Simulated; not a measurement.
# AsH₃ with SbH₃: superposition error and deformation, part 2 of 3

Gaussian basis. Earlier steps stand in the parts before.

## Step 12: HSE06-D4/def2-TZVPPD

The inputs:

a/in.yaml

```yaml
crystal:
  periodic: [false, false, false]
  atoms:
    - {symbol: As, position_ang: [-0.275473, -0.230512, -1.749790]}
    - {symbol: H, position_ang: [-1.191505, -0.499941, -2.934011]}
    - {symbol: H, position_ang: [0.277624, 1.037806, -2.379207]}
    - {symbol: H, position_ang: [0.840646, -1.082661, -2.331678]}
basis:
  gaussian: {orbitals: "def2-TZVPPD.json"}
hamiltonian: {xc: hse06, dispersion: d4}
```

b/in.yaml

```yaml
crystal:
  periodic: [false, false, false]
  atoms:
    - {symbol: Sb, position_ang: [0.665592, 0.228229, 1.925678]}
    - {symbol: H, position_ang: [-0.680879, 1.266258, 1.786087]}
    - {symbol: H, position_ang: [0.702034, 0.425129, 3.626244]}
    - {symbol: H, position_ang: [-0.338040, -1.144410, 2.056678]}
basis:
  gaussian: {orbitals: "def2-TZVPPD.json"}
hamiltonian: {xc: hse06, dispersion: d4}
```

Each run has its own folder and the same command.

Launch:

```sh
$ dft run in.yaml --threads 4 --pin off --events-out ev --progress --plain --max-ram 9574MiB
```

a printed (excerpt; [...] marks lines left out):

```text
Functional definition: HSE06
  name "HSE06"
  cite "Heyd, Scuseria & Ernzerhof, J. Chem. Phys. 118, 8207 (2003) doi:10.1063/1.1564060"
  cite "Krukau, Vydrov, Izmaylov & Scuseria, J. Chem. Phys. 125, 224106 (2006) doi:10.1063/1.2404663"
  cite "Heyd & Scuseria, J. Chem. Phys. 120, 7274 (2004) doi:10.1063/1.1668634"
  cite "Ernzerhof & Perdew, J. Chem. Phys. 109, 3313 (1998) doi:10.1063/1.476928"
[...]
614 factors; their error is unknown
56 factors; integrals over basis functions are off by at most 4.5e-6 eV
[...]
mean field -60882.40692862 eV, -2237.3871870492 hartree, gradient 2.8e-5 eV, S^2 0.000000; 0 other end points of the search recorded, 0 dependent functions left out
reference -60882.40695920 eV, -2237.3871881728 hartree; 18, 18 occupied and 87, 87 virtual orbitals, 614 factors
Total energy: -60882.43185687 eV, -2237.3881031454 hartree
```

Log of b (excerpt; [...] marks lines left out):

```text
[... 6 set-up lines as earlier in the session ...]
[...]
660 factors; their error is unknown
59 factors; integrals over basis functions are off by at most 6.4e-6 eV
[...]
mean field -6585.91829264 eV, -242.0280331586 hartree, gradient 1.4e-5 eV, S^2 0.000000; 0 other end points of the search recorded, 0 dependent functions left out
reference -6585.91832820 eV, -242.0280344654 hartree; 13, 13 occupied and 94, 94 virtual orbitals, 660 factors
Total energy: -6585.95015200 eV, -242.0292039688 hartree
```

Times: 0.55 s (a), 0.55 s (b) on 4 threads of Arm Neoverse V1, shared host; peak memory 0.44 GiB.

## Step 13: CCSD(T)/def2-TZVPPD

Each input of step 12 (a, b) changes in the same lines:

```diff
-hamiltonian: {xc: hse06, dispersion: d4}
+correlation: {method: ccsd_t}
```

Each run has its own folder and the same command.

Launch:

```sh
$ dft run in.yaml --threads 4 --pin off --events-out ev --progress --plain --max-ram 9574MiB
```

a printed (excerpt; [...] marks lines left out):

```text
Functional definition: HF
  name "HF"
  cite "Fock, Z. Phys. 61, 126 (1930) doi:10.1007/BF01340294"
[... 1 set-up line as earlier in the session ...]
[...]
602 factors; integrals over basis functions are off by at most 6.1e-4 eV
[...]
mean field -60842.80515531 eV, -2235.9318487230 hartree, gradient 2.6e-6 eV, S^2 0.000000; 0 other end points of the search recorded, 0 dependent functions left out
9 core orbitals not correlated: weight in the atoms' cores, before any rotation towards them, 1.000 or more for the frozen orbitals, at most 0.000 for the correlated occupied ones
reference -60842.80515531 eV, -2235.9318487230 hartree; 9, 9 occupied and 87, 87 virtual orbitals, 602 factors
second order -7.85922177 eV of doubles, -0.00000000 eV of singles
cycle   1  -8.03147381 eV  change   -1.7e-1 eV  update   6.8e-2
[...]
cycle   8  -8.34239652 eV  change   -1.6e-5 eV  update   1.8e-5
perturbative correction -0.26744153 eV, -0.0098282950 hartree
Total energy: -60851.41499336 eV, -2236.2482544355 hartree
```

Output in b (excerpt; [...] marks lines left out):

```text
[... 4 set-up lines as earlier in the session ...]
[...]
765 factors; integrals over basis functions are off by at most 9.8e-4 eV
[...]
mean field -6557.41698223 eV, -240.9806293199 hartree, gradient 1.4e-6 eV, S^2 0.000000; 0 other end points of the search recorded, 0 dependent functions left out
4 core orbitals not correlated: weight in the atoms' cores, before any rotation towards them, 1.000 or more for the frozen orbitals, at most 0.000 for the correlated occupied ones
reference -6557.41698223 eV, -240.9806293199 hartree; 9, 9 occupied and 94, 94 virtual orbitals, 765 factors
second order -10.07046091 eV of doubles, -0.00000000 eV of singles
cycle   1  -10.02148548 eV  change    4.9e-2 eV  update   7.8e-2
[...]
cycle   9  -10.35499416 eV  change   -7.7e-7 eV  update   7.5e-6
perturbative correction -0.26830329 eV, -0.0098599642 hartree
Total energy: -6568.04027968 eV, -241.3710283006 hartree
```

Wall times: 1.6 s (a), 2.3 s (b) on 4 threads of Arm Neoverse V1, shared host; peak memory 0.44 GiB.

## Step 14: Relaxing AsH₃ alone

Contents of relax-a/in.yaml:

```yaml
crystal:
  periodic: [false, false, false]
  atoms:
    - {symbol: As, position_ang: [-0.275473, -0.230512, -1.749790]}
    - {symbol: H, position_ang: [-1.191505, -0.499941, -2.934011]}
    - {symbol: H, position_ang: [0.277624, 1.037806, -2.379207]}
    - {symbol: H, position_ang: [0.840646, -1.082661, -2.331678]}
basis:
  gaussian: {orbitals: def2-TZVP}
hamiltonian: {xc: pbe0, dispersion: d4}
relax: {f_tol: 0.005, max_steps: 200}
```

Launch:

```sh
$ dft run in.yaml --threads 4 --pin off --events-out ev --progress --plain --max-ram 9574MiB
```

The program printed (excerpt; [...] marks lines left out):

```text
[... 5 set-up lines as earlier in the session ...]
[...]
555 factors; their error is unknown
[...]
mean field -60882.34348132 eV, -2237.3848554040 hartree, gradient 6.5e-6 eV, S^2 0.000000; 0 other end points of the search recorded, 0 dependent functions left out
[...]
Total energy: -60882.37106880 eV, -2237.3858692250 hartree
Atom 0 at    -0.277333    -0.230745    -1.742619 Å, force     0.000147    -0.000083    -0.004139 eV/Å
Atom 1 at    -1.184554    -0.498252    -2.934509 Å, force    -0.004540    -0.001099     0.000438 eV/Å
Atom 2 at     0.275957     1.034068    -2.382410 Å, force     0.001447     0.003157     0.001760 eV/Å
Atom 3 at     0.837222    -1.080380    -2.335148 Å, force     0.002946    -0.001976     0.001941 eV/Å
Dipole moment:     0.021242     0.004131    -0.067533 e Å
```

Run time: 1.6 s. Hardware: 4 threads of Arm Neoverse V1, shared host; peak memory 0.44 GiB.

Along the way: (the energy doesn't fall at every step)

```
step  energy from step 1 (eV)  largest force component (eV/Å)
   1                   0.0000                          0.0908
   2                  -0.0003                          0.0246
   3                   0.0010                          0.2293
   4                  -0.0005                          0.0045
```

Close pairs (by a distance rule), those that changed most:

```
  bond  before (Å)  after (Å)  change (Å)
As1–H4       1.520      1.522      +0.002
As1–H3       1.520      1.522      +0.001
As1–H2       1.521      1.522      +0.000
```

## Step 15: Relaxing SbH₃ alone

Contents of relax-b/in.yaml:

```yaml
crystal:
  periodic: [false, false, false]
  atoms:
    - {symbol: Sb, position_ang: [0.665592, 0.228229, 1.925678]}
    - {symbol: H, position_ang: [-0.680879, 1.266258, 1.786087]}
    - {symbol: H, position_ang: [0.702034, 0.425129, 3.626244]}
    - {symbol: H, position_ang: [-0.338040, -1.144410, 2.056678]}
basis:
  gaussian: {orbitals: def2-TZVP}
hamiltonian: {xc: pbe0, dispersion: d4}
relax: {f_tol: 0.005, max_steps: 200}
```

Launch:

```sh
$ dft run in.yaml --threads 4 --pin off --events-out ev --progress --plain --max-ram 9574MiB
```

The program printed (excerpt; [...] marks lines left out):

```text
[... 5 set-up lines as earlier in the session ...]
[...]
573 factors; their error is unknown
[...]
mean field -6585.96885147 eV, -242.0298911617 hartree, gradient 4.0e-5 eV, S^2 0.000000; 0 other end points of the search recorded, 0 dependent functions left out
[...]
Total energy: -6586.00357729 eV, -242.0311673119 hartree
Atom 0 at     0.670221     0.229219     1.925957 Å, force     0.000189    -0.000062    -0.000040 eV/Å
Atom 1 at    -0.681447     1.263378     1.788143 Å, force     0.000067     0.000383     0.000303 eV/Å
Atom 2 at     0.699366     0.423974     3.622089 Å, force    -0.000389     0.000004    -0.000488 eV/Å
Atom 3 at    -0.339434    -1.141365     2.058498 Å, force     0.000133    -0.000326     0.000225 eV/Å
Dipole moment:     0.052701     0.003209    -0.038195 e Å
```

Wall time 1.4 s (4 threads of Arm Neoverse V1, shared host); peak memory 0.44 GiB.

Along the way:

```
step  energy from step 1 (eV)  largest force component (eV/Å)
   1                   0.0000                          0.0699
   2                   0.0001                          0.0643
   3                  -0.0004                          0.0005
```

Distances of close pairs at the start and the end, largest changes first:

```
  bond  before (Å)  after (Å)  change (Å)
Sb1–H3       1.712      1.708      -0.005
Sb1–H4       1.705      1.707      +0.002
Sb1–H2       1.706      1.707      +0.002
```

## Step 16: PBE-D4/def2-TZVPPD

Contents of free-a/in.yaml:

```yaml
crystal:
  periodic: [false, false, false]
  atoms:
    - {symbol: As, position_ang: [-0.277333, -0.230745, -1.742619]}
    - {symbol: H, position_ang: [-1.184554, -0.498252, -2.934509]}
    - {symbol: H, position_ang: [0.275957, 1.034068, -2.382410]}
    - {symbol: H, position_ang: [0.837222, -1.080380, -2.335148]}
basis:
  gaussian: {orbitals: "def2-TZVPPD.json"}
hamiltonian: {xc: pbe, dispersion: d4}
```

Contents of free-b/in.yaml:

```yaml
crystal:
  periodic: [false, false, false]
  atoms:
    - {symbol: Sb, position_ang: [0.670221, 0.229219, 1.925957]}
    - {symbol: H, position_ang: [-0.681447, 1.263378, 1.788143]}
    - {symbol: H, position_ang: [0.699366, 0.423974, 3.622089]}
    - {symbol: H, position_ang: [-0.339434, -1.141365, 2.058498]}
basis:
  gaussian: {orbitals: "def2-TZVPPD.json"}
hamiltonian: {xc: pbe, dispersion: d4}
```

The same command starts each run, in its folder.

Launch:

```sh
$ dft run in.yaml --threads 4 --pin off --events-out ev --progress --plain --max-ram 9574MiB
```

Log of free-a (excerpt; [...] marks lines left out):

```text
[... 4 set-up lines as earlier in the session ...]
[...]
584 factors; their error is unknown
[...]
mean field -60880.52072963 eV, -2237.3178705146 hartree, gradient 3.7e-5 eV, S^2 0.000000; 0 other end points of the search recorded, 0 dependent functions left out
reference -60880.52075911 eV, -2237.3178715980 hartree; 18, 18 occupied and 87, 87 virtual orbitals, 584 factors
Total energy: -60880.55398209 eV, -2237.3190925203 hartree
```

Output in free-b (excerpt; [...] marks lines left out):

```text
[... 4 set-up lines as earlier in the session ...]
[...]
590 factors; their error is unknown
[...]
mean field -6585.59099877 eV, -242.0160053309 hartree, gradient 2.1e-5 eV, S^2 0.000000; 0 other end points of the search recorded, 0 dependent functions left out
reference -6585.59103513 eV, -242.0160066672 hartree; 13, 13 occupied and 94, 94 virtual orbitals, 590 factors
Total energy: -6585.63288389 eV, -242.0175445805 hartree
```

Wall times: 0.35 s (free-a), 0.4 s (free-b) on 4 threads of Arm Neoverse V1, shared host; peak memory 0.44 GiB.

## Step 17: r2SCAN-D4/def2-TZVPPD

Each input of step 16 (free-a, free-b) changes in the same lines:

```diff
-hamiltonian: {xc: pbe, dispersion: d4}
+hamiltonian: {xc: r2scan, dispersion: d4}
```

Each run has its own folder and the same command.

Launch:

```sh
$ dft run in.yaml --threads 4 --pin off --events-out ev --progress --plain --max-ram 9574MiB
```

Output in free-a (excerpt; [...] marks lines left out):

```text
[... 5 set-up lines as earlier in the session ...]
[...]
584 factors; their error is unknown
[...]
mean field -60889.56861614 eV, -2237.6503742112 hartree, gradient 3.1e-5 eV, S^2 0.000000; 0 other end points of the search recorded, 0 dependent functions left out
reference -60889.56862432 eV, -2237.6503745116 hartree; 18, 18 occupied and 87, 87 virtual orbitals, 584 factors
Total energy: -60889.57586960 eV, -2237.6506407709 hartree
```

Output in free-b (excerpt; [...] marks lines left out):

```text
[... 5 set-up lines as earlier in the session ...]
[...]
590 factors; their error is unknown
[...]
mean field -6588.41717451 eV, -242.1198653736 hartree, gradient 2.1e-5 eV, S^2 0.000000; 0 other end points of the search recorded, 0 dependent functions left out
reference -6588.41718556 eV, -242.1198657797 hartree; 13, 13 occupied and 94, 94 virtual orbitals, 590 factors
Total energy: -6588.42610029 eV, -242.1201933899 hartree
```

Wall times: 0.85 s (free-a), 0.9 s (free-b) on 4 threads of Arm Neoverse V1, shared host; peak memory 0.44 GiB.

## Step 18: PBE0-D4/def2-TZVPPD

The same edit goes into each in.yaml of step 17 (free-a, free-b):

```diff
-hamiltonian: {xc: r2scan, dispersion: d4}
+hamiltonian: {xc: pbe0, dispersion: d4}
+output: {orbitals: {seedname: orbitals}}
```

Each run has its own folder and the same command.

Launch:

```sh
$ dft run in.yaml --threads 4 --pin off --events-out ev --progress --plain --max-ram 9574MiB
```

free-a printed (excerpt; [...] marks lines left out):

```text
[... 5 set-up lines as earlier in the session ...]
[...]
614 factors; their error is unknown
[...]
mean field -60882.37617041 eV, -2237.3860567059 hartree, gradient 3.6e-5 eV, S^2 0.000000; 0 other end points of the search recorded, 0 dependent functions left out
reference -60882.37619336 eV, -2237.3860575493 hartree; 18, 18 occupied and 87, 87 virtual orbitals, 614 factors
Total energy: -60882.40327577 eV, -2237.3870528095 hartree
```

Log of free-b (excerpt; [...] marks lines left out):

```text
[... 5 set-up lines as earlier in the session ...]
[...]
660 factors; their error is unknown
[...]
mean field -6585.98575939 eV, -242.0305125161 hartree, gradient 3.9e-6 eV, S^2 0.000000; 0 other end points of the search recorded, 0 dependent functions left out
reference -6585.98578613 eV, -242.0305134986 hartree; 13, 13 occupied and 94, 94 virtual orbitals, 660 factors
Total energy: -6586.02013024 eV, -242.0317756217 hartree
```

Wall times: 0.45 s (free-a), 0.45 s (free-b) on 4 threads of Arm Neoverse V1, shared host; peak memory 0.44 GiB.

## Step 19: B3LYP-D4/def2-TZVPPD

The same edit goes into each in.yaml of step 18 (free-a, free-b):

```diff
-hamiltonian: {xc: pbe0, dispersion: d4}
-output: {orbitals: {seedname: orbitals}}
+hamiltonian: {xc: {name: B3LYP}, dispersion: d4}
```

Each run has its own folder and the same command.

Launch:

```sh
$ dft run in.yaml --threads 4 --pin off --events-out ev --progress --plain --max-ram 9574MiB
```

free-a printed (excerpt; [...] marks lines left out):

```text
[... 6 set-up lines as earlier in the session ...]
[...]
609 factors; their error is unknown
[...]
mean field -60891.23713768 eV, -2237.7116912469 hartree, gradient 3.9e-5 eV, S^2 0.000000; 0 other end points of the search recorded, 0 dependent functions left out
reference -60891.23732979 eV, -2237.7116983068 hartree; 18, 18 occupied and 87, 87 virtual orbitals, 609 factors
Total energy: -60891.29165284 eV, -2237.7136946419 hartree
```

Output in free-b (excerpt; [...] marks lines left out):

```text
[... 6 set-up lines as earlier in the session ...]
[...]
660 factors; their error is unknown
[...]
mean field -6588.38583223 eV, -242.1187135661 hartree, gradient 4.1e-5 eV, S^2 0.000000; 0 other end points of the search recorded, 0 dependent functions left out
reference -6588.38604069 eV, -242.1187212270 hartree; 13, 13 occupied and 94, 94 virtual orbitals, 660 factors
Total energy: -6588.45489688 eV, -242.1212516453 hartree
```

Times: 0.5 s (free-a), 0.55 s (free-b) on 4 threads of Arm Neoverse V1, shared host; peak memory 0.44 GiB.

## Step 20: wB97X-V/def2-TZVPPD

Each input of step 19 (free-a, free-b) changes in the same lines:

```diff
-hamiltonian: {xc: {name: B3LYP}, dispersion: d4}
+hamiltonian: {xc: {name: wB97X-V}}
```

Each run has its own folder and the same command.

Launch:

```sh
$ dft run in.yaml --threads 4 --pin off --events-out ev --progress --plain --max-ram 9574MiB
```

free-a printed (excerpt; [...] marks lines left out):

```text
[... 5 set-up lines as earlier in the session ...]
[...]
      + integral(e_c_pw_opposite_spin*poly(b97_u_opposite, cos0, cos1)) + vv10(b, c)
602 factors; their error is unknown
155 factors; integrals over basis functions are off by at most 1.7e-5 eV
[...]
mean field -60884.23912367 eV, -2237.4545189753 hartree, gradient 3.5e-5 eV, S^2 0.000000; 0 other end points of the search recorded, 0 dependent functions left out
reference -60884.23912225 eV, -2237.4545189231 hartree; 18, 18 occupied and 87, 87 virtual orbitals, 602 factors
Total energy: -60884.23912225 eV, -2237.4545189231 hartree
```

Log of free-b (excerpt; [...] marks lines left out):

```text
[... 5 set-up lines as earlier in the session ...]
[...]
      + integral(e_c_pw_opposite_spin*poly(b97_u_opposite, cos0, cos1)) + vv10(b, c)
647 factors; their error is unknown
188 factors; integrals over basis functions are off by at most 2.2e-5 eV
[...]
mean field -6585.39295257 eV, -242.0087272674 hartree, gradient 5.8e-5 eV, S^2 0.000000; 0 other end points of the search recorded, 0 dependent functions left out
reference -6585.39295079 eV, -242.0087272018 hartree; 13, 13 occupied and 94, 94 virtual orbitals, 647 factors
Total energy: -6585.39295079 eV, -242.0087272018 hartree
```

Times: 1.2 s (free-a), 1.4 s (free-b) on 4 threads of Arm Neoverse V1, shared host; peak memory 0.44 GiB.

## Step 21: wB97M-V/def2-TZVPPD

Each input of step 20 (free-a, free-b) changes in the same lines:

```diff
-hamiltonian: {xc: {name: wB97X-V}}
+hamiltonian: {xc: {name: wB97M-V}}
```

Each run has its own folder and the same command.

Launch:

```sh
$ dft run in.yaml --threads 4 --pin off --events-out ev --progress --plain --max-ram 9574MiB
```

free-a printed (excerpt; [...] marks lines left out):

```text
[... 5 set-up lines as earlier in the session ...]
  # Of w^i u^j: cxij and so on, Table III.
[...]
  gx(w, u) = 1 - cx + cx01*u + cx10*w
[...]
      + integral(e_c_pw_mod_opposite_spin*gos(b97_w_opposite, b97_u_opposite)) + vv10(b, c)
595 factors; their error is unknown
155 factors; integrals over basis functions are off by at most 1.7e-5 eV
[...]
mean field -60886.06676034 eV, -2237.5216833843 hartree, gradient 3.7e-5 eV, S^2 0.000000; 0 other end points of the search recorded, 0 dependent functions left out
reference -60886.06679534 eV, -2237.5216846704 hartree; 18, 18 occupied and 87, 87 virtual orbitals, 595 factors
Total energy: -60886.06679534 eV, -2237.5216846704 hartree
```

free-b printed (excerpt; [...] marks lines left out):

```text
[... 5 set-up lines as earlier in the session ...]
  # Of w^i u^j: cxij and so on, Table III.
[...]
  gx(w, u) = 1 - cx + cx01*u + cx10*w
[...]
      + integral(e_c_pw_mod_opposite_spin*gos(b97_w_opposite, b97_u_opposite)) + vv10(b, c)
640 factors; their error is unknown
188 factors; integrals over basis functions are off by at most 2.2e-5 eV
[...]
mean field -6584.47429165 eV, -241.9749671010 hartree, gradient 2.9e-5 eV, S^2 0.000000; 0 other end points of the search recorded, 0 dependent functions left out
reference -6584.47433600 eV, -241.9749687310 hartree; 13, 13 occupied and 94, 94 virtual orbitals, 640 factors
Total energy: -6584.47433600 eV, -241.9749687310 hartree
```

They took 1.4 s (free-a), 1.6 s (free-b) on 4 threads of Arm Neoverse V1, shared host; peak memory 0.44 GiB.

## Step 22: B2PLYP/def2-TZVPPD

The same edit goes into each in.yaml of step 21 (free-a, free-b):

```diff
-hamiltonian: {xc: {name: wB97M-V}}
+hamiltonian: {xc: {name: B2PLYP}}
```

The same command starts each run, in its folder.

Launch:

```sh
$ dft run in.yaml --threads 4 --pin off --events-out ev --progress --plain --max-ram 9574MiB
```

Log of free-a (excerpt; [...] marks lines left out):

```text
[... 5 set-up lines as earlier in the session ...]
[...]
602 factors; integrals over basis functions are off by at most 6.2e-4 eV
[...]
mean field -60877.06293078 eV, -2237.1907987508 hartree, gradient 8.6e-6 eV, S^2 0.000000; 0 other end points of the search recorded, 0 dependent functions left out
9 core orbitals not correlated: weight in the atoms' cores, before any rotation towards them, 1.000 or more for the frozen orbitals, at most 0.000 for the correlated occupied ones
reference -60877.06305576 eV, -2237.1908033437 hartree; 9, 9 occupied and 87, 87 virtual orbitals, 602 factors
second order -9.50667537 eV of doubles, -0.00000000 eV of singles
Total energy: -60879.62985811 eV, -2237.2851315902 hartree
```

Log of free-b (excerpt; [...] marks lines left out):

```text
[... 5 set-up lines as earlier in the session ...]
[...]
766 factors; integrals over basis functions are off by at most 9.9e-4 eV
[...]
mean field -6576.87528006 eV, -241.6957085760 hartree, gradient 4.4e-6 eV, S^2 0.000000; 0 other end points of the search recorded, 0 dependent functions left out
4 core orbitals not correlated: weight in the atoms' cores, before any rotation towards them, 1.000 or more for the frozen orbitals, at most 0.000 for the correlated occupied ones
reference -6576.87541069 eV, -241.6957133766 hartree; 9, 9 occupied and 94, 94 virtual orbitals, 766 factors
second order -11.97095654 eV of doubles, -0.00000000 eV of singles
Total energy: -6580.10756896 eV, -241.8144930021 hartree
```

Times: 0.7 s (free-a), 0.85 s (free-b) on 4 threads of Arm Neoverse V1, shared host; peak memory 0.44 GiB.

## Step 23: BLYP-D4/def2-TZVPPD

Each input of step 22 (free-a, free-b) changes in the same lines:

```diff
-hamiltonian: {xc: {name: B2PLYP}}
+hamiltonian: {xc: {name: BLYP}, dispersion: d4}
```

The same command starts each run, in its folder.

Launch:

```sh
$ dft run in.yaml --threads 4 --pin off --events-out ev --progress --plain --max-ram 9574MiB
```

Output in free-a (excerpt; [...] marks lines left out):

```text
[... 4 set-up lines as earlier in the session ...]
[...]
584 factors; their error is unknown
[...]
mean field -60891.03209258 eV, -2237.7041559784 hartree, gradient 2.0e-5 eV, S^2 0.000000; 0 other end points of the search recorded, 0 dependent functions left out
reference -60891.03234116 eV, -2237.7041651136 hartree; 18, 18 occupied and 87, 87 virtual orbitals, 584 factors
Total energy: -60891.11000521 eV, -2237.7070192148 hartree
```

Log of free-b (excerpt; [...] marks lines left out):

```text
[... 4 set-up lines as earlier in the session ...]
[...]
590 factors; their error is unknown
[...]
mean field -6584.43700400 eV, -241.9735968053 hartree, gradient 2.1e-5 eV, S^2 0.000000; 0 other end points of the search recorded, 0 dependent functions left out
reference -6584.43728634 eV, -241.9736071810 hartree; 13, 13 occupied and 94, 94 virtual orbitals, 590 factors
Total energy: -6584.53347179 eV, -241.9771419313 hartree
```

Wall times: 0.5 s (free-a), 0.5 s (free-b) on 4 threads of Arm Neoverse V1, shared host; peak memory 0.44 GiB.

[end of part 2 of 3]
